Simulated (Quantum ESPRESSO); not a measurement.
Here is a Quantum ESPRESSO 7.5 calculation.

File pw.in:

```
&CONTROL
  calculation = 'scf'
  prefix = 'pwscf'
  outdir = './tmp'
  pseudo_dir = './pseudo'
  tprnfor = .true.
  tstress = .true.
  disk_io = 'low'
/
&SYSTEM
  ibrav = 0
  celldm(1) = 8
  nat = 2
  ntyp = 2
  ecutwfc = 45
  ecutrho = 360
  nbnd = 22
  occupations = 'smearing'
  smearing = 'fd'
  degauss = 0.00367493
/
&ELECTRONS
  conv_thr = 4d-10
  electron_maxstep = 120
  mixing_beta = 0.5
/
ATOMIC_SPECIES
Rh   102.9055 rh_pbesol_v1.4.uspp.F.UPF
Mo    95.9500 mo_pbesol_v1.uspp.F.UPF
CELL_PARAMETERS alat
  0.6603252886755   0.0000000000000   0.0000000000000
 -0.3301626443377   0.5718584747510   0.0000000000000
  0.0000000000000   0.0000000000000   1.0481760430565
ATOMIC_POSITIONS crystal
Rh     0.3333333333    0.6666666667    0.0000000000
Mo     0.0000000000    0.0000000000    0.5000000000
K_POINTS automatic
11 11 6 0 0 0
```

pp_density.in

```
&INPUTPP
  prefix = 'pwscf'
  outdir = './tmp'
  filplot = 'density.dat'
  plot_num = 0
/
&PLOT
  nfile = 1
  filepp(1) = 'density.dat'
  iflag = 3
  output_format = 6
  fileout = 'density.cube'
/
```

pp_potential.in

```
&INPUTPP
  prefix = 'pwscf'
  outdir = './tmp'
  filplot = 'potential.dat'
  plot_num = 11
/
&PLOT
  nfile = 1
  filepp(1) = 'potential.dat'
  iflag = 3
  output_format = 6
  fileout = 'potential.cube'
/
```

Potentials or basis: GBRV 1.5 PBEsol.

Command:

```sh
$ OMP_NUM_THREADS=1 mpirun -n 2 pw.x -nk 2 -in pw.in > pw.out
$ OMP_NUM_THREADS=1 mpirun -n 1 pp.x -in pp_density.in > pp_density.out
$ OMP_NUM_THREADS=1 mpirun -n 1 pp.x -in pp_potential.in > pp_potential.out
```

(1) What does it give for the band gap on the k mesh?

(2) Predict the pressure.

Answers

(1) none (metal or under the smearing width).

(2) -12.8 GPa.

Cost: the PBEsol single point behind this (2 atoms in its input) took 18 s on 2 MPI ranks of Arm Neoverse V2. The host was shared, so the time is rough.
